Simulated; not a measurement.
# CH₃ClInN: one molecule under many settings

Aim: run CH₃ClInN under a spread of inputs, and see what each costs and gives.

Program: an electronic-structure code, Gaussian basis. Level of theory: the settings change from run to run. These are calculated values, not measurements.

### Step 1. The molecule

An earlier PBE0-D4 in a triple-zeta def2 set relaxation fixed the geometry. In takes a core potential in def2 sets; no spin-orbit term is included.

7 atoms, charge 0, spin multiplicity 1.

Atoms are counted from 1 here; the program's logs count them from 0.

Bond lengths: Cl1–In2 2.479 Å, C3–N4 1.259 Å, C3–H5 1.093 Å, C3–H6 1.090 Å, N4–H7 1.021 Å. Angles: N4–C3–H5 123.6°, N4–C3–H6 119.2°, H5–C3–H6 117.1°, C3–N4–H7 115.2°.

Geometry (Å):

```xyz
7

Cl   -0.5437   -3.0093   -0.4695
In   -1.6290   -1.5128    1.1824
C     0.4470    1.2726   -0.0210
N     0.0549    0.0762   -0.0221
H     1.2176    1.6580   -0.6935
H     0.0039    1.9771    0.6836
H     0.5104   -0.5297   -0.7056
```

### Step 2. B3LYP5/def2-TZVP

Set apart from the defaults: coordinates scaled by 1.12, finite nuclei, high accuracy.

Contents of in.yaml:

```yaml
crystal:
  periodic: [false, false, false]
  atoms:
    - {symbol: Cl, position_ang: [-0.608941, -3.370420, -0.525856]}
    - {symbol: In, position_ang: [-1.824465, -1.694387, 1.324286]}
    - {symbol: C, position_ang: [0.500691, 1.425309, -0.023476]}
    - {symbol: N, position_ang: [0.061528, 0.085394, -0.024789]}
    - {symbol: H, position_ang: [1.363712, 1.856953, -0.776713]}
    - {symbol: H, position_ang: [0.004369, 2.214408, 0.765580]}
    - {symbol: H, position_ang: [0.571651, -0.593306, -0.790328]}
basis:
  gaussian: {orbitals: def2-TZVP, nuclear_model: gaussian}
hamiltonian: {xc: {name: B3LYP5}}
accuracy: high
output: {forces: true}
```

Command:

```sh
$ dft run in.yaml --threads 2 --pin off --events-out ev --progress --plain --max-ram 4352MiB
```

Output, cut to the lines that bear on the results:

```text
Functional definition: B3LYP5
  name "B3LYP5"
  cite "Stephens, Devlin, Chabalowski & Frisch, J. Phys. Chem. 98, 11623 (1994) doi:10.1021/j100096a001"
  cite "Becke, Phys. Rev. A 38, 3098 (1988) doi:10.1103/PhysRevA.38.3098"
  cite "Lee, Yang & Parr, Phys. Rev. B 37, 785 (1988) doi:10.1103/PhysRevB.37.785"
  cite "Vosko, Wilk & Nusair, Can. J. Phys. 58, 1200 (1980) doi:10.1139/p80-159"
[...]
3018 factors; integrals over basis functions are off by at most 4.3e-8 eV
[...]
mean field -20270.91192975 eV, -744.9422733008 hartree, gradient 5.2e-8 eV, S^2 0.000000; 0 other end points of the search recorded, 0 dependent functions left out
[...]
reference -20270.91197179 eV, -744.9422748457 hartree; 27, 27 occupied and 140, 140 virtual orbitals, 3018 factors
Total energy: -20270.91197179 eV, -744.9422748457 hartree
Atom 0 at    -0.608941    -3.370420    -0.525856 Å, force    -0.496536     0.801291     0.796461 eV/Å
Atom 1 at    -1.824465    -1.694387     1.324286 Å, force     0.721450    -0.566024    -0.949122 eV/Å
Atom 2 at     0.500691     1.425309    -0.023476 Å, force    -0.897846    -3.525494    -0.273873 eV/Å
Atom 3 at     0.061528     0.085394    -0.024789 Å, force     2.976893     4.369628    -1.608168 eV/Å
Atom 4 at     1.363712     1.856953    -0.776713 Å, force    -2.236861    -1.148780     1.942714 eV/Å
Atom 5 at     0.004369     2.214408     0.765580 Å, force     1.240981    -2.246727    -2.067090 eV/Å
Atom 6 at     0.571651    -0.593306    -0.790328 Å, force    -1.308082     2.316107     2.159079 eV/Å
Dipole moment:    -0.049373     1.293192     0.499211 e Å
```

Run time: 16 s. Hardware: 2 threads of Arm Neoverse V1, shared host; peak memory 0.76 GiB.

Largest force 5.526 eV/Å, dipole 6.66 D.

### Step 3. wB97M-V/def2-SVP

Options: a point charge of 1.00 e beside it.

Contents of in.yaml:

```yaml
crystal:
  periodic: [false, false, false]
  atoms:
    - {symbol: Cl, position_ang: [-0.543697, -3.009304, -0.469514]}
    - {symbol: In, position_ang: [-1.628987, -1.512845, 1.182398]}
    - {symbol: C, position_ang: [0.447045, 1.272598, -0.020961]}
    - {symbol: N, position_ang: [0.054936, 0.076245, -0.022133]}
    - {symbol: H, position_ang: [1.217600, 1.657994, -0.693494]}
    - {symbol: H, position_ang: [0.003901, 1.977150, 0.683554]}
    - {symbol: H, position_ang: [0.510403, -0.529737, -0.705650]}
basis:
  gaussian: {orbitals: def2-SVP, point_charges: [{charge: 1.00, position_ang: [4.733, -0.098, -0.480]}]}
hamiltonian: {xc: {name: wB97M-V}}
output: {forces: true}
```

Same command.

Output, cut to the lines that bear on the results:

```text
Functional definition: wB97M-V
  name "wB97M-V"
  cite "Mardirossian & Head-Gordon, J. Chem. Phys. 144, 214110 (2016) doi:10.1063/1.4952647"
  cite "Becke, J. Chem. Phys. 107, 8554 (1997) doi:10.1063/1.475007"
  cite "Vydrov & Van Voorhis, J. Chem. Phys. 133, 244103 (2010) doi:10.1063/1.3521275"
  # Of w^i u^j: cxij and so on, Table III.
[...]
  gx(w, u) = 1 - cx + cx01*u + cx10*w
  gss(w, u) = css00 + css04*u^4 + css10*w + css20*w^2 + css43*w^4*u^3
  gos(w, u) = cos00 + cos10*w + (cos20 + cos21*u)*w^2 + (cos60 + cos61*u)*w^6
[...]
      + integral(e_c_pw_mod_opposite_spin*gos(b97_w_opposite, b97_u_opposite)) + vv10(b, c)
942 factors; integrals over basis functions are off by at most 1.2e-3 eV
242 factors; integrals over basis functions are off by at most 9.8e-6 eV
[...]
mean field -20264.75849049 eV, -744.7161385788 hartree, gradient 6.5e-5 eV, S^2 0.000000; 0 other end points of the search recorded, 0 dependent functions left out
[...]
reference -20264.75853707 eV, -744.7161402908 hartree; 27, 27 occupied and 60, 60 virtual orbitals, 942 factors
Total energy: -20264.75853707 eV, -744.7161402908 hartree
Atom 0 at    -0.543697    -3.009304    -0.469514 Å, force     0.223518     0.126082    -0.073523 eV/Å
Atom 1 at    -1.628987    -1.512845     1.182398 Å, force    -0.268089    -0.097571     0.195432 eV/Å
Atom 2 at     0.447045     1.272598    -0.020961 Å, force    -0.088193     0.019587     0.125374 eV/Å
Atom 3 at     0.054936     0.076245    -0.022133 Å, force     0.013208    -0.159762     0.078888 eV/Å
Atom 4 at     1.217600     1.657994    -0.693494 Å, force     0.212791     0.205671    -0.262033 eV/Å
Atom 5 at     0.003901     1.977150     0.683554 Å, force    -0.101009     0.244004     0.151126 eV/Å
Atom 6 at     0.510403    -0.529737    -0.705650 Å, force    -0.051448    -0.249687    -0.219338 eV/Å
Dipole moment:     0.035821     0.995684     0.165636 e Å
```

It took 8 s on 2 threads of Arm Neoverse V1, shared host.

Largest force 0.395 eV/Å, dipole 4.85 D.

### Step 4. wPBEh/def2-mTZVP

Options: charge +1, multiplicity 2, restricted open-shell orbitals, relativity set to none.

Edit in.yaml of step 3 so:

```diff
@@ -11,4 +11,5 @@
 basis:
-  gaussian: {orbitals: def2-SVP, point_charges: [{charge: 1.00, position_ang: [4.733, -0.098, -0.480]}]}
-hamiltonian: {xc: {name: wB97M-V}}
-output: {forces: true}
+  gaussian: {orbitals: def2-mTZVP}
+total_charge: 1
+magnetization: {spin_polarized: false, initial_magnetization: 1}
+hamiltonian: {xc: {name: wPBEh}, pseudopotentials: {relativity: none}}
```

The command is unchanged.

Output, cut to the lines that bear on the results:

```text
Functional definition: wPBEh
  name "wPBEh"
  cite "Heyd, Scuseria & Ernzerhof, J. Chem. Phys. 118, 8207 (2003) doi:10.1063/1.1564060"
  cite "Krukau, Vydrov, Izmaylov & Scuseria, J. Chem. Phys. 125, 224106 (2006) doi:10.1063/1.2404663"
  cite "Heyd & Scuseria, J. Chem. Phys. 120, 7274 (2004) doi:10.1063/1.1668634"
  cite "Ernzerhof & Perdew, J. Chem. Phys. 109, 3313 (1998) doi:10.1063/1.476928"
  cite "Perdew, Burke & Ernzerhof, Phys. Rev. Lett. 77, 3865 (1996) doi:10.1103/PhysRevLett.77.3865"
  parent pbe
[...]
1059 factors; integrals over basis functions are off by at most 1.0e-3 eV
93 factors; integrals over basis functions are off by at most 4.7e-7 eV
[...]
mean field -20260.17905484 eV, -744.5478474228 hartree, gradient 4.3e-5 eV, S^2 0.750000; 2 other end points of the search recorded, 0 dependent functions left out
reference -20260.17909688 eV, -744.5478489676 hartree; 27, 26 occupied and 78, 79 virtual orbitals, 1059 factors
Total energy: -20260.17909688 eV, -744.5478489676 hartree
```

It took 8 s on 2 threads of Arm Neoverse V1, shared host.

### Step 5. PBE0-DH/ANO-RCC-VTZP

Options: a grid of angular degree 47, finite nuclei.

Edit in.yaml of step 4 so:

```diff
@@ -11,5 +11,4 @@
 basis:
-  gaussian: {orbitals: def2-mTZVP}
-total_charge: 1
-magnetization: {spin_polarized: false, initial_magnetization: 1}
-hamiltonian: {xc: {name: wPBEh}, pseudopotentials: {relativity: none}}
+  gaussian: {orbitals: ANO-RCC-VTZP, final_grid: {core_spheres: 20, valence_spheres: 16, degree: 47}, nuclear_model: gaussian}
+hamiltonian: {xc: {name: PBE0-DH}}
+output: {forces: true}
```

Launched as before.

Output, cut to the lines that bear on the results:

```text
Functional definition: PBE0-DH
  name "PBE0-DH"
  cite "Brémond & Adamo, J. Chem. Phys. 135, 024106 (2011) doi:10.1063/1.3604569"
  cite "Perdew, Burke & Ernzerhof, Phys. Rev. Lett. 77, 3865 (1996) doi:10.1103/PhysRevLett.77.3865"
[...]
1378 factors; integrals over basis functions are off by at most 9.2e-4 eV
[...]
mean field -175139.72857138 eV, -6436.2663110264 hartree, gradient 4.2e-6 eV, S^2 0.000000; 0 other end points of the search recorded, 0 dependent functions left out
25 core orbitals not correlated: weight in the atoms' cores, before any rotation towards them, 1.000 or more for the frozen orbitals, at most 0.000 for the correlated occupied ones
reference -175139.72861026 eV, -6436.2663124551 hartree; 16, 16 occupied and 163, 163 virtual orbitals, 1378 factors
second order -34.23849843 eV of doubles, -0.00000000 eV of singles
[...]
Total energy: -175144.00842256 eV, -6436.4235926563 hartree
Relativity: scalar
Atom 0 at    -0.543697    -3.009304    -0.469514 Å, force    -0.034312     0.055226     0.055086 eV/Å
Atom 1 at    -1.628987    -1.512845     1.182398 Å, force     0.090654     0.005483    -0.092546 eV/Å
Atom 2 at     0.447045     1.272598    -0.020961 Å, force     0.019676     0.041231    -0.007489 eV/Å
Atom 3 at     0.054936     0.076245    -0.022133 Å, force     0.062489    -0.063110    -0.085612 eV/Å
Atom 4 at     1.217600     1.657994    -0.693494 Å, force    -0.130327    -0.079053     0.110119 eV/Å
Atom 5 at     0.003901     1.977150     0.683554 Å, force     0.072009    -0.127157    -0.119292 eV/Å
Atom 6 at     0.510403    -0.529737    -0.705650 Å, force    -0.080190     0.167380     0.139734 eV/Å
Dipole moment:     0.202395     1.155462     0.188915 e Å
```

Wall time 65 s (2 threads of Arm Neoverse V1, shared host); peak memory 0.84 GiB.

Largest force 0.232 eV/Å, dipole 5.71 D.

### Step 6. PBE0-DH/def2-SVP

This run has density fitting with def2-universal-jkfit, high accuracy.

Edit in.yaml of step 5 so:

```diff
@@ -11,4 +11,5 @@
 basis:
-  gaussian: {orbitals: ANO-RCC-VTZP, final_grid: {core_spheres: 20, valence_spheres: 16, degree: 47}, nuclear_model: gaussian}
+  gaussian: {orbitals: def2-SVP, fitting: {mean_field: def2-universal-jkfit}}
 hamiltonian: {xc: {name: PBE0-DH}}
+accuracy: high
 output: {forces: true}
```

Same command.

Output, cut to the lines that bear on the results:

```text
Functional definition: PBE0-DH
  name "PBE0-DH"
  cite "Brémond & Adamo, J. Chem. Phys. 135, 024106 (2011) doi:10.1063/1.3604569"
  cite "Perdew, Burke & Ernzerhof, Phys. Rev. Lett. 77, 3865 (1996) doi:10.1103/PhysRevLett.77.3865"
[...]
552 factors; integrals over basis functions are off by at most 2.3e-1 eV
[...]
mean field -20255.04331073 eV, -744.3591123078 hartree, gradient 6.1e-8 eV, S^2 0.000000; 0 other end points of the search recorded, 0 dependent functions left out
11 core orbitals not correlated: weight in the atoms' cores, before any rotation towards them, 1.000 or more for the frozen orbitals, at most 0.000 for the correlated occupied ones
reference -20255.04331256 eV, -744.3591123749 hartree; 16, 16 occupied and 60, 60 virtual orbitals, 552 factors
second order -17.06198361 eV of doubles, -0.00000000 eV of singles
[...]
Total energy: -20257.17606051 eV, -744.4374894165 hartree
Atom 0 at    -0.543697    -3.009304    -0.469514 Å, force     0.015629     0.052171     0.001985 eV/Å
Atom 1 at    -1.628987    -1.512845     1.182398 Å, force     0.032764     0.029719    -0.023723 eV/Å
Atom 2 at     0.447045     1.272598    -0.020961 Å, force    -0.022359    -0.069427    -0.001477 eV/Å
Atom 3 at     0.054936     0.076245    -0.022133 Å, force    -0.110119    -0.174388     0.056550 eV/Å
Atom 4 at     1.217600     1.657994    -0.693494 Å, force     0.124386     0.072467    -0.103822 eV/Å
Atom 5 at     0.003901     1.977150     0.683554 Å, force    -0.059646     0.141946     0.110456 eV/Å
Atom 6 at     0.510403    -0.529737    -0.705650 Å, force     0.019343    -0.052488    -0.039970 eV/Å
Dipole moment:     0.276636     1.091770     0.089387 e Å
```

Run time: 10 s. Hardware: 2 threads of Arm Neoverse V1, shared host.

Largest force 0.214 eV/Å, dipole 5.43 D.

[end of part 1 of 2]
